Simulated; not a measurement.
**C3H11GaGeO: a spread of methods and bases**

Aim: run C3H11GaGeO under a spread of inputs, and see what each costs and gives.

Method: the settings change from run to run; program: unnamed code, Gaussian basis.

## Step 1: The relaxed structure

The structure was relaxed beforehand with PBE0-D4 in a triple-zeta def2 set.

SMILES `C[CH2][GeH]([GaH2])[O]C`, 17 atoms, charge 0, spin multiplicity 1.

Atoms are counted from 1 here; the program's logs count them from 0.

Bond lengths: C1–C2 1.522 Å, C1–H7 1.095 Å, C1–H8 1.093 Å, C1–H9 1.094 Å, C2–Ge3 1.971 Å, C2–H10 1.094 Å, C2–H11 1.094 Å, Ge3–Ga4 2.464 Å, Ge3–O5 1.799 Å, Ge3–H12 1.545 Å, Ga4–H13 1.573 Å, Ga4–H14 1.576 Å, O5–C6 1.401 Å, C6–H15 1.094 Å, C6–H16 1.101 Å, C6–H17 1.099 Å. Angles: C2–C1–H7 111.4°, C2–C1–H8 111.9°, C2–C1–H9 111.7°, H7–C1–H8 107.4°, H7–C1–H9 106.9°, H8–C1–H9 107.2°, C1–C2–Ge3 114.4°, C1–C2–H10 111.2°, C1–C2–H11 110.7°, Ge3–C2–H10 106.4°, Ge3–C2–H11 107.1°, H10–C2–H11 106.6°, C2–Ge3–Ga4 112.5°, C2–Ge3–O5 109.1°, C2–Ge3–H12 109.8°, Ga4–Ge3–O5 110.0°, Ga4–Ge3–H12 113.3°, O5–Ge3–H12 101.7° and more.

Geometry (Å):

```xyz
17
C3H11GaGeO
C     0.8812   -1.7355   -0.3969
C     1.5755   -0.3821   -0.3413
Ge    0.3532    1.1635   -0.3944
Ga   -1.6472    0.7348   -1.7669
O    -0.1334    1.5871    1.2847
C    -0.8661    0.6499    2.0240
H     0.3221   -1.8600   -1.3297
H     0.1755   -1.8660    0.4274
H     1.5979   -2.5598   -0.3436
H     2.1670   -0.2776    0.5732
H     2.2709   -0.2705   -1.1785
H     1.1280    2.4286   -0.8243
H    -3.0993    0.7624   -1.1621
H    -1.4968    0.4335   -3.3064
H    -1.2291    1.1341    2.9348
H    -1.7429    0.2714    1.4761
H    -0.2563   -0.2139    2.3237
```

## Step 2: r2SCAN50/aug-pcseg-2

This run has multiplicity 3, atoms shaken by 0.03 Å, D3(BJ) with three-body dispersion.

The input, in.yaml:

```yaml
crystal:
  periodic: [false, false, false]
  atoms:
    - {symbol: C, position_ang: [0.786530, -1.716135, -0.424124]}
    - {symbol: C, position_ang: [1.623563, -0.370108, -0.366074]}
    - {symbol: Ge, position_ang: [0.352542, 1.191678, -0.368491]}
    - {symbol: Ga, position_ang: [-1.678212, 0.760003, -1.776287]}
    - {symbol: O, position_ang: [-0.137122, 1.583973, 1.240263]}
    - {symbol: C, position_ang: [-0.869951, 0.635399, 1.995699]}
    - {symbol: H, position_ang: [0.292400, -1.840422, -1.296089]}
    - {symbol: H, position_ang: [0.166758, -1.851208, 0.416184]}
    - {symbol: H, position_ang: [1.574343, -2.570509, -0.304390]}
    - {symbol: H, position_ang: [2.180843, -0.327630, 0.555393]}
    - {symbol: H, position_ang: [2.252438, -0.263131, -1.210318]}
    - {symbol: H, position_ang: [1.161103, 2.381904, -0.798164]}
    - {symbol: H, position_ang: [-3.129406, 0.785230, -1.186523]}
    - {symbol: H, position_ang: [-1.540409, 0.440442, -3.285264]}
    - {symbol: H, position_ang: [-1.260214, 1.133083, 2.930196]}
    - {symbol: H, position_ang: [-1.780890, 0.237066, 1.522091]}
    - {symbol: H, position_ang: [-0.281344, -0.212300, 2.298596]}
basis:
  gaussian: {orbitals: aug-pcseg-2}
magnetization: {spin_polarized: true, initial_magnetization: 2}
hamiltonian: {xc: {name: r2SCAN50}, dispersion: d3bjatm}
output: {forces: true}
```

Started as:

```
dft run in.yaml --threads 2 --pin off --events-out ev --progress --plain --max-ram 22528MiB --backend cuda --devices 0, --max-vram 18GiB
```

Output, shortened:

```text
Functional definition: r2SCAN50
  name "r2SCAN50"
  cite "Bursch, Neugebauer, Ehlert & Grimme, J. Chem. Phys. 156, 134105 (2022) doi:10.1063/5.0086040"
  cite "Furness, Kaplan, Ning, Perdew & Sun, J. Phys. Chem. Lett. 11, 8208 (2020) doi:10.1021/acs.jpclett.0c02405"
  cite "Furness, Kaplan, Ning, Perdew & Sun, J. Phys. Chem. Lett. 11, 9248 (2020) doi:10.1021/acs.jpclett.0c03077"
  parent r2scan
[...]
2597 factors; their error is unknown
[...]
mean field -114226.51567476 eV, -4197.7470255341 hartree, gradient 8.9e-5 eV, S^2 2.011385; 0 other end points of the search recorded, 0 dependent functions left out
[...]
reference -114226.51569823 eV, -4197.7470263967 hartree; 51, 49 occupied and 504, 506 virtual orbitals, 2597 factors
Total energy: -114226.67443268 eV, -4197.7528597803 hartree
Atom 0 at     0.786530    -1.716135    -0.424124 Å, force     5.501932    -0.383203     2.361637 eV/Å
Atom 1 at     1.623563    -0.370108    -0.366074 Å, force    -3.036433    -1.563644     0.300446 eV/Å
Atom 2 at     0.352542     1.191678    -0.368491 Å, force     1.690635    -0.407055     0.094501 eV/Å
Atom 3 at    -1.678212     0.760003    -1.776287 Å, force    -1.553414    -0.234330    -0.737351 eV/Å
Atom 4 at    -0.137122     1.583973     1.240263 Å, force    -1.162465    -0.850276     0.599816 eV/Å
Atom 5 at    -0.869951     0.635399     1.995699 Å, force    -1.207246     0.915107     1.327485 eV/Å
Atom 6 at     0.292400    -1.840422    -1.296089 Å, force    -1.527101    -0.278801    -2.492220 eV/Å
Atom 7 at     0.166758    -1.851208     0.416184 Å, force    -0.857824     0.222621     0.677008 eV/Å
Atom 8 at     1.574343    -2.570509    -0.304390 Å, force    -1.557695     1.442540    -0.501658 eV/Å
Atom 9 at     2.180843    -0.327630     0.555393 Å, force     0.061294     0.300898     0.108119 eV/Å
Atom 10 at     2.252438    -0.263131    -1.210318 Å, force     0.498043     0.101355    -0.624947 eV/Å
Atom 11 at     1.161103     2.381904    -0.798164 Å, force     0.007600     0.658871    -0.271374 eV/Å
Atom 12 at    -3.129406     0.785230    -1.186523 Å, force     0.538592     0.163907     0.591914 eV/Å
Atom 13 at    -1.540409     0.440442    -3.285264 Å, force     0.780035     0.035551     0.057421 eV/Å
Atom 14 at    -1.260214     1.133083     2.930196 Å, force     0.775216    -0.460824    -1.162991 eV/Å
Atom 15 at    -1.780890     0.237066     1.522091 Å, force     0.633205     0.427309    -0.313743 eV/Å
Atom 16 at    -0.281344    -0.212300     2.298596 Å, force     0.415626    -0.090026    -0.014063 eV/Å
Dipole moment:     0.590422    -0.343189     0.446812 e Å
```

It took 13 s on 1 × H100 (card shared with other runs) with 2 threads of AMD EPYC 7R13, shared host; peak host memory 1.5 GiB.

Largest force 6.000 eV/Å, dipole 3.92 D, ⟨S²⟩ 2.011.

## Step 3: wPBEh/def2-TZVPD

This run has charge -1, multiplicity 2, restricted open-shell orbitals, atoms shaken by 0.08 Å, finite nuclei, high accuracy.

The input, in.yaml:

```yaml
crystal:
  periodic: [false, false, false]
  atoms:
    - {symbol: C, position_ang: [0.870191, -1.790916, -0.432871]}
    - {symbol: C, position_ang: [1.652688, -0.376831, -0.383841]}
    - {symbol: Ge, position_ang: [0.178846, 1.115355, -0.306886]}
    - {symbol: Ga, position_ang: [-1.716734, 0.676369, -1.649081]}
    - {symbol: O, position_ang: [-0.069076, 1.523926, 1.141645]}
    - {symbol: C, position_ang: [-0.782430, 0.473679, 1.962666]}
    - {symbol: H, position_ang: [0.316090, -1.751304, -1.426794]}
    - {symbol: H, position_ang: [0.070857, -1.906227, 0.505844]}
    - {symbol: H, position_ang: [1.566427, -2.629216, -0.458913]}
    - {symbol: H, position_ang: [2.155161, -0.245047, 0.549614]}
    - {symbol: H, position_ang: [2.361751, -0.402261, -1.144243]}
    - {symbol: H, position_ang: [1.139329, 2.459665, -0.913377]}
    - {symbol: H, position_ang: [-2.993351, 0.657938, -1.054520]}
    - {symbol: H, position_ang: [-1.574402, 0.473378, -3.320792]}
    - {symbol: H, position_ang: [-1.233473, 1.253245, 2.776547]}
    - {symbol: H, position_ang: [-1.824665, 0.404939, 1.469070]}
    - {symbol: H, position_ang: [-0.174449, -0.156129, 2.348896]}
basis:
  gaussian: {orbitals: def2-TZVPD, nuclear_model: gaussian}
total_charge: -1
magnetization: {spin_polarized: false, initial_magnetization: 1}
hamiltonian: {xc: {name: wPBEh}}
accuracy: high
```

The command is unchanged.

Output, shortened:

```text
Functional definition: wPBEh
  name "wPBEh"
  cite "Heyd, Scuseria & Ernzerhof, J. Chem. Phys. 118, 8207 (2003) doi:10.1063/1.1564060"
  cite "Krukau, Vydrov, Izmaylov & Scuseria, J. Chem. Phys. 125, 224106 (2006) doi:10.1063/1.2404663"
  cite "Heyd & Scuseria, J. Chem. Phys. 120, 7274 (2004) doi:10.1063/1.1668634"
  cite "Ernzerhof & Perdew, J. Chem. Phys. 109, 3313 (1998) doi:10.1063/1.476928"
  cite "Perdew, Burke & Ernzerhof, Phys. Rev. Lett. 77, 3865 (1996) doi:10.1103/PhysRevLett.77.3865"
  parent pbe
[...]
5955 factors; integrals over basis functions are off by at most 7.8e-9 eV
212 factors; integrals over basis functions are off by at most 1.2e-9 eV
[...]
mean field -114211.92966013 eV, -4197.2109993834 hartree, gradient 5.7e-8 eV, S^2 0.750000; 2 other end points of the search recorded, 0 dependent functions left out
reference -114211.92966646 eV, -4197.2109996162 hartree; 51, 50 occupied and 307, 308 virtual orbitals, 5955 factors
Total energy: -114211.92966646 eV, -4197.2109996162 hartree
```

Run time: 15 s. Hardware: 1 × H100 (card shared with other runs) with 2 threads of AMD EPYC 7R13, shared host; peak host memory 1.6 GiB.

## Step 4: revPBE0/def2-SVPD

This run has charge +1, multiplicity 2, D3(BJ) dispersion.

The input, in.yaml:

```yaml
crystal:
  periodic: [false, false, false]
  atoms:
    - {symbol: C, position_ang: [0.881203, -1.735485, -0.396903]}
    - {symbol: C, position_ang: [1.575467, -0.382131, -0.341279]}
    - {symbol: Ge, position_ang: [0.353179, 1.163517, -0.394374]}
    - {symbol: Ga, position_ang: [-1.647227, 0.734830, -1.766858]}
    - {symbol: O, position_ang: [-0.133436, 1.587134, 1.284660]}
    - {symbol: C, position_ang: [-0.866099, 0.649862, 2.024025]}
    - {symbol: H, position_ang: [0.322053, -1.860015, -1.329701]}
    - {symbol: H, position_ang: [0.175470, -1.865974, 0.427429]}
    - {symbol: H, position_ang: [1.597944, -2.559791, -0.343563]}
    - {symbol: H, position_ang: [2.167047, -0.277647, 0.573181]}
    - {symbol: H, position_ang: [2.270888, -0.270461, -1.178451]}
    - {symbol: H, position_ang: [1.127978, 2.428620, -0.824306]}
    - {symbol: H, position_ang: [-3.099328, 0.762402, -1.162134]}
    - {symbol: H, position_ang: [-1.496838, 0.433484, -3.306420]}
    - {symbol: H, position_ang: [-1.229097, 1.134112, 2.934828]}
    - {symbol: H, position_ang: [-1.742900, 0.271428, 1.476146]}
    - {symbol: H, position_ang: [-0.256294, -0.213895, 2.323730]}
basis:
  gaussian: {orbitals: def2-SVPD}
total_charge: 1
magnetization: {spin_polarized: true, initial_magnetization: 1}
hamiltonian: {xc: {name: revPBE0}, dispersion: d3bj}
```

Started as:

```
dft run in.yaml --threads 2 --pin off --events-out ev --progress --plain --max-ram 22528MiB --backend cpu
```

Output, shortened:

```text
Functional definition: revPBE0
  name "revPBE0"
  cite "Zhang & Yang, Phys. Rev. Lett. 80, 890 (1998) doi:10.1103/PhysRevLett.80.890"
  cite "Adamo & Barone, J. Chem. Phys. 110, 6158 (1999) doi:10.1063/1.478522"
  cite "Perdew, Burke & Ernzerhof, Phys. Rev. Lett. 77, 3865 (1996) doi:10.1103/PhysRevLett.77.3865"
[...]
2290 factors; their error is unknown
[...]
mean field -114197.93020613 eV, -4196.6965289380 hartree, gradient 5.4e-5 eV, S^2 0.757381; 2 other end points of the search recorded, 0 dependent functions left out
reference -114197.93026065 eV, -4196.6965309417 hartree; 50, 49 occupied and 197, 198 virtual orbitals, 2290 factors
Total energy: -114198.75061281 eV, -4196.7266783275 hartree
```

Run time: 34 s. Hardware: 2 threads of AMD EPYC 7R13, shared host; peak memory 1.6 GiB.

⟨S²⟩ 0.757.

## Step 5: PBEsol/aug-cc-pVDZ

Options: D3(BJ) dispersion.

Edit in.yaml of step 4 so:

```diff
@@ -21,5 +21,4 @@
 basis:
-  gaussian: {orbitals: def2-SVPD}
-total_charge: 1
-magnetization: {spin_polarized: true, initial_magnetization: 1}
-hamiltonian: {xc: {name: revPBE0}, dispersion: d3bj}
+  gaussian: {orbitals: aug-cc-pVDZ}
+hamiltonian: {xc: {name: PBEsol}, dispersion: d3bj}
+output: {forces: true}
```

Launched as before.

Output, shortened:

```text
Functional definition: PBEsol
  name "PBEsol"
  cite "Perdew et al., Phys. Rev. Lett. 100, 136406 (2008) doi:10.1103/PhysRevLett.100.136406"
  cite "Perdew, Burke & Ernzerhof, Phys. Rev. Lett. 77, 3865 (1996) doi:10.1103/PhysRevLett.77.3865"
  parent pbesol
[...]
2466 factors; their error is unknown
[...]
mean field -114107.36700017 eV, -4193.3683925049 hartree, gradient 5.0e-5 eV, S^2 0.000000; 0 other end points of the search recorded, 0 dependent functions left out
[...]
reference -114107.36712439 eV, -4193.3683970700 hartree; 50, 50 occupied and 213, 213 virtual orbitals, 2466 factors
Total energy: -114107.54978434 eV, -4193.3751096994 hartree
Atom 0 at     0.881203    -1.735485    -0.396903 Å, force     0.145761     0.352854     0.013872 eV/Å
Atom 1 at     1.575467    -0.382131    -0.341279 Å, force    -0.436890    -0.073827    -0.042636 eV/Å
[...]
Atom 7 at     0.175470    -1.865974     0.427429 Å, force    -0.351104    -0.060085     0.411534 eV/Å
Atom 8 at     1.597944    -2.559791    -0.343563 Å, force     0.354920    -0.401892     0.026979 eV/Å
Atom 9 at     2.167047    -0.277647     0.573181 Å, force     0.287896     0.076676     0.461293 eV/Å
Atom 10 at     2.270888    -0.270461    -1.178451 Å, force     0.340555     0.075180    -0.416413 eV/Å
Atom 11 at     1.127978     2.428620    -0.824306 Å, force     0.089709     0.172335    -0.026873 eV/Å
Atom 12 at    -3.099328     0.762402    -1.162134 Å, force    -0.093713     0.011222     0.035599 eV/Å
Atom 13 at    -1.496838     0.433484    -3.306420 Å, force     0.006773    -0.008133    -0.099226 eV/Å
Atom 14 at    -1.229097     1.134112     2.934828 Å, force    -0.174115     0.254179     0.454966 eV/Å
Atom 15 at    -1.742900     0.271428     1.476146 Å, force    -0.449675    -0.192923    -0.286967 eV/Å
Atom 16 at    -0.256294    -0.213895     2.323730 Å, force     0.307600    -0.452944     0.162656 eV/Å
Dipole moment:     0.086774    -0.311743    -0.092837 e Å
```

Wall time 13 s (2 threads of AMD EPYC 7R13, shared host).

Largest force 0.746 eV/Å, dipole 1.62 D.

## Step 6: B97/cc-pVTZ-DK

This run has multiplicity 3, restricted open-shell orbitals, atoms shaken by 0.08 Å.

The input, in.yaml:

```yaml
crystal:
  periodic: [false, false, false]
  atoms:
    - {symbol: C, position_ang: [0.898275, -1.632298, -0.424740]}
    - {symbol: C, position_ang: [1.651474, -0.379577, -0.347326]}
    - {symbol: Ge, position_ang: [0.420003, 1.257871, -0.389399]}
    - {symbol: Ga, position_ang: [-1.750801, 0.716072, -1.685762]}
    - {symbol: O, position_ang: [-0.119183, 1.560220, 1.516842]}
    - {symbol: C, position_ang: [-0.794950, 0.585973, 2.031448]}
    - {symbol: H, position_ang: [0.321663, -1.889384, -1.312923]}
    - {symbol: H, position_ang: [0.164037, -1.743426, 0.407429]}
    - {symbol: H, position_ang: [1.547433, -2.542095, -0.348915]}
    - {symbol: H, position_ang: [2.091015, -0.264401, 0.404627]}
    - {symbol: H, position_ang: [2.347669, -0.158312, -1.196507]}
    - {symbol: H, position_ang: [1.004102, 2.416795, -0.846096]}
    - {symbol: H, position_ang: [-3.157710, 0.712231, -1.218654]}
    - {symbol: H, position_ang: [-1.456659, 0.493451, -3.329607]}
    - {symbol: H, position_ang: [-1.316376, 1.163451, 2.957674]}
    - {symbol: H, position_ang: [-1.719899, 0.333683, 1.511980]}
    - {symbol: H, position_ang: [-0.248523, -0.215245, 2.305165]}
basis:
  gaussian: {orbitals: cc-pVTZ-DK}
magnetization: {spin_polarized: false, initial_magnetization: 2}
hamiltonian: {xc: {name: B97}}
output: {forces: true}
```

Started as:

```
dft run in.yaml --threads 2 --pin off --events-out ev --progress --plain --max-ram 22528MiB --backend cuda --devices 0, --max-vram 18GiB
```

Output, shortened:

```text
Functional definition: B97
  name "B97"
  cite "Becke, J. Chem. Phys. 107, 8554 (1997) doi:10.1063/1.475007"
[...]
      + integral(e_c_pw_opposite_spin*poly(b97_u_opposite, cos0, cos1, cos2))
2144 factors; their error is unknown
[...]
mean field -115336.08066741 eV, -4238.5227869239 hartree, gradient 6.2e-5 eV, S^2 2.000000; 2 other end points of the search recorded, 0 dependent functions left out
[...]
reference -115336.08071318 eV, -4238.5227886060 hartree; 51, 49 occupied and 309, 311 virtual orbitals, 2144 factors
Total energy: -115336.08071318 eV, -4238.5227886060 hartree
Relativity: scalar
Atom 0 at     0.898275    -1.632298    -0.424740 Å, force    -0.744635    -3.103523     0.615189 eV/Å
Atom 1 at     1.651474    -0.379577    -0.347326 Å, force    -6.066053     0.231153   -12.231400 eV/Å
[...]
Atom 7 at     0.164037    -1.743426     0.407429 Å, force     0.500015     0.162777    -0.388855 eV/Å
Atom 8 at     1.547433    -2.542095    -0.348915 Å, force    -0.001072     0.652417     0.228388 eV/Å
Atom 9 at     2.091015    -0.264401     0.404627 Å, force     6.662989     1.670389    11.624578 eV/Å
Atom 10 at     2.347669    -0.158312    -1.196507 Å, force    -0.543108    -0.393509     0.408719 eV/Å
Atom 11 at     1.004102     2.416795    -0.846096 Å, force     1.702501     3.305704    -0.998055 eV/Å
Atom 12 at    -3.157710     0.712231    -1.218654 Å, force    -0.876622     0.186238     0.937278 eV/Å
Atom 13 at    -1.456659     0.493451    -3.329607 Å, force     0.455694     0.276175     1.217931 eV/Å
Atom 14 at    -1.316376     1.163451     2.957674 Å, force     1.021558    -1.947815    -0.864843 eV/Å
Atom 15 at    -1.719899     0.333683     1.511980 Å, force    -0.007472    -0.613659    -0.511833 eV/Å
Atom 16 at    -0.248523    -0.215245     2.305165 Å, force     1.682655    -3.089930     1.156330 eV/Å
Dipole moment:     0.722337    -0.252967     0.231899 e Å
```

Run time: 11 s. Hardware: 1 × H100 (card shared with other runs) with 2 threads of AMD EPYC 7R13, shared host; peak host memory 1.2 GiB.

Largest force 13.655 eV/Å, dipole 3.84 D.

## Step 7: B3LYP5/6-31G

Set apart from the defaults: a grid of angular degree 23, a point charge of -1.00 e beside it.

The input, in.yaml:

```yaml
crystal:
  periodic: [false, false, false]
  atoms:
    - {symbol: C, position_ang: [0.881203, -1.735485, -0.396903]}
    - {symbol: C, position_ang: [1.575467, -0.382131, -0.341279]}
    - {symbol: Ge, position_ang: [0.353179, 1.163517, -0.394374]}
    - {symbol: Ga, position_ang: [-1.647227, 0.734830, -1.766858]}
    - {symbol: O, position_ang: [-0.133436, 1.587134, 1.284660]}
    - {symbol: C, position_ang: [-0.866099, 0.649862, 2.024025]}
    - {symbol: H, position_ang: [0.322053, -1.860015, -1.329701]}
    - {symbol: H, position_ang: [0.175470, -1.865974, 0.427429]}
    - {symbol: H, position_ang: [1.597944, -2.559791, -0.343563]}
    - {symbol: H, position_ang: [2.167047, -0.277647, 0.573181]}
    - {symbol: H, position_ang: [2.270888, -0.270461, -1.178451]}
    - {symbol: H, position_ang: [1.127978, 2.428620, -0.824306]}
    - {symbol: H, position_ang: [-3.099328, 0.762402, -1.162134]}
    - {symbol: H, position_ang: [-1.496838, 0.433484, -3.306420]}
    - {symbol: H, position_ang: [-1.229097, 1.134112, 2.934828]}
    - {symbol: H, position_ang: [-1.742900, 0.271428, 1.476146]}
    - {symbol: H, position_ang: [-0.256294, -0.213895, 2.323730]}
basis:
  gaussian: {orbitals: 6-31G, final_grid: {core_spheres: 8, valence_spheres: 7, degree: 23}, point_charges: [{charge: -1.00, position_ang: [5.663, 0.828, -0.669]}]}
hamiltonian: {xc: {name: B3LYP5}}
```

Started as:

```
dft run in.yaml --threads 2 --pin off --events-out ev --progress --plain --max-ram 22528MiB --backend cpu
```

Output, shortened:

```text
Functional definition: B3LYP5
  name "B3LYP5"
  cite "Stephens, Devlin, Chabalowski & Frisch, J. Phys. Chem. 98, 11623 (1994) doi:10.1021/j100096a001"
  cite "Becke, Phys. Rev. A 38, 3098 (1988) doi:10.1103/PhysRevA.38.3098"
  cite "Lee, Yang & Parr, Phys. Rev. B 37, 785 (1988) doi:10.1103/PhysRevB.37.785"
  cite "Vosko, Wilk & Nusair, Can. J. Phys. 58, 1200 (1980) doi:10.1139/p80-159"
[...]
1309 factors; integrals over basis functions are off by at most 6.2e-4 eV
[...]
mean field -114205.80111515 eV, -4196.9857795095 hartree, gradient 3.4e-5 eV, S^2 0.000000; 0 other end points of the search recorded, 0 dependent functions left out
reference -114205.80140938 eV, -4196.9857903220 hartree; 50, 50 occupied and 66, 66 virtual orbitals, 1309 factors
Total energy: -114205.80140938 eV, -4196.9857903220 hartree
```

It took 4.4 s on 2 threads of AMD EPYC 7R13, shared host.

## Step 8: B3LYP5/x2c-TZVPPall

Edit in.yaml of step 7 so:

```diff
@@ -21,3 +21,3 @@
 basis:
-  gaussian: {orbitals: 6-31G, final_grid: {core_spheres: 8, valence_spheres: 7, degree: 23}, point_charges: [{charge: -1.00, position_ang: [5.663, 0.828, -0.669]}]}
+  gaussian: {orbitals: x2c-TZVPPall}
 hamiltonian: {xc: {name: B3LYP5}}
```

Started as:

```
dft run in.yaml --threads 2 --pin off --events-out ev --progress --plain --max-ram 22528MiB --backend cuda --devices 0, --max-vram 18GiB
```

Output, shortened:

```text
Functional definition: B3LYP5
  name "B3LYP5"
  cite "Stephens, Devlin, Chabalowski & Frisch, J. Phys. Chem. 98, 11623 (1994) doi:10.1021/j100096a001"
  cite "Becke, Phys. Rev. A 38, 3098 (1988) doi:10.1103/PhysRevA.38.3098"
  cite "Lee, Yang & Parr, Phys. Rev. B 37, 785 (1988) doi:10.1103/PhysRevB.37.785"
  cite "Vosko, Wilk & Nusair, Can. J. Phys. 58, 1200 (1980) doi:10.1139/p80-159"
[...]
2157 factors; their error is unknown
[...]
mean field -115342.00756804 eV, -4238.7405965048 hartree, gradient 3.0e-5 eV, S^2 0.000000; 0 other end points of the search recorded, 0 dependent functions left out
reference -115342.00792526 eV, -4238.7406096325 hartree; 50, 50 occupied and 324, 324 virtual orbitals, 2157 factors
Total energy: -115342.00792526 eV, -4238.7406096325 hartree
Relativity: scalar
```

It took 3.5 s on 1 × H100 (card shared with other runs) with 2 threads of AMD EPYC 7R13, shared host; peak host memory 0.92 GiB.

(Part 1 of 2 ends here.)
